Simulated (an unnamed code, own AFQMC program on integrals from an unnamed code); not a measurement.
# The zinc atom (singlet): quantum Monte Carlo beside coupled cluster, def2-TZVP

How near does AFQMC come to the top of the ladder for the zinc atom (singlet)?

Computed with the unnamed code, Gaussian basis, and an in-house AFQMC program on its integrals; all values are calculated. Level: def2-TZVP, frozen cores.

The runs, in order: PBE (unrestricted); r2SCAN (unrestricted); PBE0 (unrestricted); CCSD(T) on RHF; B3LYP (unrestricted); wB97M-V (unrestricted); CCSDT(Q) on RHF; B2PLYP (unrestricted); CCSDTQ on RHF; Phaseless AFQMC, CISD trial on RHF; Phaseless AFQMC, single-determinant trial on RHF; Free-projection AFQMC, CISD trial on RHF; UHF.

**1. The atom**

A free atom, in its lowest state of this spin that the program finds.

1 atom, charge 0, spin multiplicity 1.

**2. PBE (unrestricted)**

File in.yaml:

```yaml
crystal:
  periodic: [false, false, false]
  atoms:
    - {symbol: Zn, position_ang: [0.000000, 0.000000, 0.000000]}
basis:
  gaussian: {orbitals: def2-TZVP}
magnetization: {spin_polarized: true, initial_magnetization: 0}
hamiltonian: {xc: {name: PBE}}
output: {orbitals: {seedname: orbitals}}
```

Launch:

```sh
> dft run in.yaml --threads 1 --pin off --events-out ev --progress --plain --max-ram 5632MiB --backend cpu
```

The log of the run:

```text
Functional definition: PBE
  name "PBE"
  cite "Perdew, Burke & Ernzerhof, Phys. Rev. Lett. 77, 3865 (1996) doi:10.1103/PhysRevLett.77.3865"
  parent pbe
  parameter kappa = 0.804
  parameter beta = 0.06672455060314922
  exchange = pbe_x(kappa = kappa, mu = beta*pi^2/3)
  correlation = pbe_c(beta = beta)
460 factors; their error is unknown
mean field evaluation 1: about -48411.8628 eV, gradient 2.4e1 eV
mean field evaluation 2: about -48408.9003 eV, gradient 5.5e1 eV
mean field evaluation 4: about -48412.5972 eV, gradient 2.8e-1 eV
mean field evaluation 8: about -48412.5899 eV, gradient 3.3e-5 eV
mean field -48412.58989006 eV, -1779.1298632278 hartree, gradient 3.3e-5 eV, S^2 0.000000; 0 other end points of the search recorded, 0 dependent functions left out
reference -48412.58991525 eV, -1779.1298641535 hartree; 15, 15 occupied and 33, 33 virtual orbitals, 460 factors
Total energy: -48412.58991525 eV, -1779.1298641535 hartree
```

Wall time 0.43 s (1 thread of AMD EPYC 7R13 (Zen 3), shared host); peak memory 1.6 GiB.

From the report: ⟨S²⟩ of the determinant 0.000 (pure singlet: 0.00).

**3. r2SCAN (unrestricted)**

Changes to in.yaml since step 2:

```diff
@@ -7,3 +7,2 @@
 magnetization: {spin_polarized: true, initial_magnetization: 0}
-hamiltonian: {xc: {name: PBE}}
-output: {orbitals: {seedname: orbitals}}
+hamiltonian: {xc: {name: r2SCAN}}
```

Same command.

The log of the run:

```text
Functional definition: r2SCAN
  name "r2SCAN"
  cite "Furness, Kaplan, Ning, Perdew & Sun, J. Phys. Chem. Lett. 11, 8208 (2020) doi:10.1021/acs.jpclett.0c02405"
  cite "Furness, Kaplan, Ning, Perdew & Sun, J. Phys. Chem. Lett. 11, 9248 (2020) doi:10.1021/acs.jpclett.0c03077"
  parent r2scan
  parameter k0 = 0.174
  parameter k1 = 0.065
  parameter a1 = 4.9479
  exchange = r2scan_x(k0 = k0, k1 = k1, a1 = a1)
  correlation = r2scan_c
460 factors; their error is unknown
mean field evaluation 1: about -48418.9008 eV, gradient 1.6e1 eV
mean field evaluation 2: about -48417.6879 eV, gradient 3.6e1 eV
mean field evaluation 4: about -48419.2459 eV, gradient 1.7e-1 eV
mean field evaluation 8: about -48419.2357 eV, gradient 3.7e-5 eV
mean field -48419.23569286 eV, -1779.3740919759 hartree, gradient 3.6e-5 eV, S^2 0.000000; 0 other end points of the search recorded, 0 dependent functions left out
reference -48419.23570618 eV, -1779.3740924655 hartree; 15, 15 occupied and 33, 33 virtual orbitals, 460 factors
Total energy: -48419.23570618 eV, -1779.3740924655 hartree
```

Run time: 0.94 s. Hardware: 1 thread of AMD EPYC 7R13 (Zen 3), shared host; peak memory 1.6 GiB.

From the report: ⟨S²⟩ of the determinant 0.000 (pure singlet: 0.00).

**4. PBE0 (unrestricted)**

Changes to in.yaml since step 3:

```diff
@@ -7,2 +7,3 @@
 magnetization: {spin_polarized: true, initial_magnetization: 0}
-hamiltonian: {xc: {name: r2SCAN}}
+hamiltonian: {xc: {name: PBE0}}
+output: {orbitals: {seedname: orbitals}}
```

The command is unchanged.

The log of the run:

```text
Functional definition: PBE0
  name "PBE0"
  cite "Adamo & Barone, J. Chem. Phys. 110, 6158 (1999) doi:10.1063/1.478522"
  cite "Perdew, Burke & Ernzerhof, Phys. Rev. Lett. 77, 3865 (1996) doi:10.1103/PhysRevLett.77.3865"
  parent pbe
  parameter a = 0.25
  parameter kappa = 0.804
  parameter beta = 0.06672455060314922
  exchange = (1 - a)*pbe_x(kappa = kappa, mu = beta*pi^2/3) + a*exact_x
  correlation = pbe_c(beta = beta)
320 factors; integrals over basis functions are off by at most 9.1e-5 eV
mean field evaluation 1: about -48412.8132 eV, gradient 1.2e1 eV
mean field evaluation 2: about -48412.4002 eV, gradient 2.2e1 eV
mean field evaluation 4: about -48412.9804 eV, gradient 1.4e-1 eV
mean field evaluation 8: about -48412.9811 eV, gradient 2.0e-3 eV
mean field -48412.98109674 eV, -1779.1442398080 hartree, gradient 1.1e-5 eV, S^2 0.000000; 0 other end points of the search recorded, 0 dependent functions left out
reference -48412.98111483 eV, -1779.1442404729 hartree; 15, 15 occupied and 33, 33 virtual orbitals, 320 factors
Total energy: -48412.98111483 eV, -1779.1442404729 hartree
```

Run time: 0.7 s. Hardware: 1 thread of AMD EPYC 7R13 (Zen 3), shared host; peak memory 1.6 GiB.

From the report: ⟨S²⟩ of the determinant 0.000 (pure singlet: 0.00).

**5. CCSD(T) on RHF**

File in.yaml:

```yaml
crystal:
  periodic: [false, false, false]
  atoms:
    - {symbol: Zn, position_ang: [0.000000, 0.000000, 0.000000]}
basis:
  gaussian: {orbitals: def2-TZVP}
magnetization: {spin_polarized: false}
correlation: {method: ccsd_t, electrons: outside_noble_gas, hamiltonian_folder: ham}
```

Launch:

```sh
> dft run in.yaml --threads 1 --pin off --events-out ev --progress --plain --max-ram 16896MiB --backend cuda --devices 0, --max-vram 18GiB
```

The log of the run (excerpt; [...] marks lines left out):

```text
Functional definition: HF
  name "HF"
  cite "Fock, Z. Phys. 61, 126 (1930) doi:10.1007/BF01340294"
  parent pbe
[...]
320 factors; integrals over basis functions are off by at most 9.1e-5 eV
[...]
mean field -48376.59475127 eV, -1777.8070662753 hartree, gradient 5.6e-7 eV, S^2 0.000000; 1 other end points of the search recorded, 0 dependent functions left out
9 core orbitals not correlated: weight in the atoms' cores, before any rotation towards them, 1.000 or more for the frozen orbitals, at most 0.000 for the correlated occupied ones
reference -48376.59475127 eV, -1777.8070662753 hartree; 6, 6 occupied and 33, 33 virtual orbitals, 320 factors
second order -10.98598584 eV of doubles, -0.00000000 eV of singles
cycle   1  -9.73300519 eV  change     1.3e0 eV  update   9.9e-2
[...]
cycle   8  -10.21137755 eV  change    1.2e-5 eV  update   6.1e-6
perturbative correction -0.24322131 eV, -0.0089382183 hartree
Total energy: -48387.04935013 eV, -1778.1912656971 hartree
```

Run time: 2.5 s. Hardware: 1 × NVIDIA H100 80GB HBM3 with 1 thread of AMD EPYC 7R13 (Zen 3), shared host; peak host memory 1.6 GiB.

From the report: correlation -10.4546 eV; T1 0.016; largest double amplitude 0.09.

This run also writes the integrals to the folder ham.

**6. B3LYP (unrestricted)**

File in.yaml:

```yaml
crystal:
  periodic: [false, false, false]
  atoms:
    - {symbol: Zn, position_ang: [0.000000, 0.000000, 0.000000]}
basis:
  gaussian: {orbitals: def2-TZVP}
magnetization: {spin_polarized: true, initial_magnetization: 0}
hamiltonian: {xc: {name: B3LYP}}
```

Launch:

```sh
> dft run in.yaml --threads 1 --pin off --events-out ev --progress --plain --max-ram 5632MiB --backend cpu
```

The log of the run (excerpt; [...] marks lines left out):

```text
Functional definition: B3LYP
  name "B3LYP"
  cite "Stephens, Devlin, Chabalowski & Frisch, J. Phys. Chem. 98, 11623 (1994) doi:10.1021/j100096a001"
  cite "Becke, Phys. Rev. A 38, 3098 (1988) doi:10.1103/PhysRevA.38.3098"
  cite "Lee, Yang & Parr, Phys. Rev. B 37, 785 (1988) doi:10.1103/PhysRevB.37.785"
  cite "Vosko, Wilk & Nusair, Can. J. Phys. 58, 1200 (1980) doi:10.1139/p80-159"
[...]
320 factors; integrals over basis functions are off by at most 9.1e-5 eV
[...]
mean field -48421.37746856 eV, -1779.4528007812 hartree, gradient 2.7e-5 eV, S^2 0.000000; 0 other end points of the search recorded, 0 dependent functions left out
reference -48421.37761509 eV, -1779.4528061660 hartree; 15, 15 occupied and 33, 33 virtual orbitals, 320 factors
Total energy: -48421.37761509 eV, -1779.4528061660 hartree
```

It took 0.73 s on 1 thread of AMD EPYC 7R13 (Zen 3), shared host; peak memory 1.6 GiB.

From the report: ⟨S²⟩ of the determinant 0.000 (pure singlet: 0.00).

**7. wB97M-V (unrestricted)**

Changes to in.yaml since step 6:

```diff
@@ -7,2 +7,3 @@
 magnetization: {spin_polarized: true, initial_magnetization: 0}
-hamiltonian: {xc: {name: B3LYP}}
+hamiltonian: {xc: {name: wB97M-V}}
+output: {orbitals: {seedname: orbitals}}
```

The command is unchanged.

The log of the run (excerpt; [...] marks lines left out):

```text
Functional definition: wB97M-V
  name "wB97M-V"
  cite "Mardirossian & Head-Gordon, J. Chem. Phys. 144, 214110 (2016) doi:10.1063/1.4952647"
  cite "Becke, J. Chem. Phys. 107, 8554 (1997) doi:10.1063/1.475007"
  cite "Vydrov & Van Voorhis, J. Chem. Phys. 133, 244103 (2010) doi:10.1063/1.3521275"
  # Of w^i u^j: cxij and so on, Table III.
[...]
  gx(w, u) = 1 - cx + cx01*u + cx10*w
  gss(w, u) = css00 + css04*u^4 + css10*w + css20*w^2 + css43*w^4*u^3
  gos(w, u) = cos00 + cos10*w + (cos20 + cos21*u)*w^2 + (cos60 + cos61*u)*w^6
[...]
      + integral(e_c_pw_mod_opposite_spin*gos(b97_w_opposite, b97_u_opposite)) + vv10(b, c)
320 factors; integrals over basis functions are off by at most 9.1e-5 eV
69 factors; integrals over basis functions are off by at most 5.0e-5 eV
[...]
mean field -48417.15235384 eV, -1779.2975306791 hartree, gradient 8.2e-6 eV, S^2 0.000000; 0 other end points of the search recorded, 0 dependent functions left out
reference -48417.15238252 eV, -1779.2975317328 hartree; 15, 15 occupied and 33, 33 virtual orbitals, 320 factors
Total energy: -48417.15238252 eV, -1779.2975317328 hartree
```

Wall time 2.6 s (1 thread of AMD EPYC 7R13 (Zen 3), shared host); peak memory 1.6 GiB.

From the report: ⟨S²⟩ of the determinant 0.000 (pure singlet: 0.00).

**8. CCSDT(Q) on RHF**

File in.yaml:

```yaml
crystal:
  periodic: [false, false, false]
  atoms:
    - {symbol: Zn, position_ang: [0.000000, 0.000000, 0.000000]}
basis:
  gaussian: {orbitals: def2-TZVP}
magnetization: {spin_polarized: false}
correlation: {method: ccsdt_q, electrons: outside_noble_gas}
```

Launch:

```sh
> dft run in.yaml --threads 1 --pin off --events-out ev --progress --plain --max-ram 16896MiB --backend cuda --devices 0, --max-vram 18GiB
```

The log of the run (excerpt; [...] marks lines left out):

```text
Functional definition: HF
  name "HF"
  cite "Fock, Z. Phys. 61, 126 (1930) doi:10.1007/BF01340294"
  parent pbe
[...]
481 factors; integrals over basis functions are off by at most 3.4e-8 eV
[...]
mean field -48376.59475121 eV, -1777.8070662732 hartree, gradient 5.2e-7 eV, S^2 0.000000; 0 other end points of the search recorded, 0 dependent functions left out
9 core orbitals not correlated: weight in the atoms' cores, before any rotation towards them, 1.000 or more for the frozen orbitals, at most 0.000 for the correlated occupied ones
reference -48376.59475121 eV, -1777.8070662732 hartree; 6, 6 occupied and 33, 33 virtual orbitals, 481 factors
second order -10.98600912 eV of doubles, -0.00000000 eV of singles
cycle   1  -9.73301298 eV  change     1.3e0 eV  update   1.1e-1
[...]
cycle  14  -10.44278249 eV  change   -2.9e-7 eV  update   2.8e-7
perturbative correction 0.00106843 eV, 0.0000392640 hartree
Total energy: -48387.03646527 eV, -1778.1907921872 hartree
```

It took 3.4 s on 1 × NVIDIA H100 80GB HBM3 with 1 thread of AMD EPYC 7R13 (Zen 3), shared host; peak host memory 1.6 GiB.

From the report: correlation -10.4417 eV; T1 0.016; largest double amplitude 0.09.

**9. B2PLYP (unrestricted)**

File in.yaml:

```yaml
crystal:
  periodic: [false, false, false]
  atoms:
    - {symbol: Zn, position_ang: [0.000000, 0.000000, 0.000000]}
basis:
  gaussian: {orbitals: def2-TZVP}
magnetization: {spin_polarized: true, initial_magnetization: 0}
hamiltonian: {xc: {name: B2PLYP}}
correlation: {electrons: outside_noble_gas}
```

Launch:

```sh
> dft run in.yaml --threads 1 --pin off --events-out ev --progress --plain --max-ram 5632MiB --backend cpu
```

The log of the run (excerpt; [...] marks lines left out):

```text
Functional definition: B2PLYP
  name "B2PLYP"
  cite "Grimme, J. Chem. Phys. 124, 034108 (2006) doi:10.1063/1.2148954"
  cite "Becke, Phys. Rev. A 38, 3098 (1988) doi:10.1103/PhysRevA.38.3098"
  cite "Lee, Yang & Parr, Phys. Rev. B 37, 785 (1988) doi:10.1103/PhysRevB.37.785"
[...]
320 factors; integrals over basis functions are off by at most 9.1e-5 eV
[...]
mean field -48408.05008363 eV, -1778.9630284186 hartree, gradient 6.9e-6 eV, S^2 0.000000; 0 other end points of the search recorded, 0 dependent functions left out
9 core orbitals not correlated: weight in the atoms' cores, before any rotation towards them, 1.000 or more for the frozen orbitals, at most 0.000 for the correlated occupied ones
reference -48408.05017115 eV, -1778.9630316347 hartree; 6, 6 occupied and 33, 33 virtual orbitals, 320 factors
second order -13.04313770 eV of doubles, -0.00000000 eV of singles
Total energy: -48411.57181833 eV, -1779.0924497815 hartree
```

Wall time 0.8 s (1 thread of AMD EPYC 7R13 (Zen 3), shared host); peak memory 1.6 GiB.

From the report: ⟨S²⟩ of the determinant 0.000 (pure singlet: 0.00).

(Part 1 of 2 ends here.)
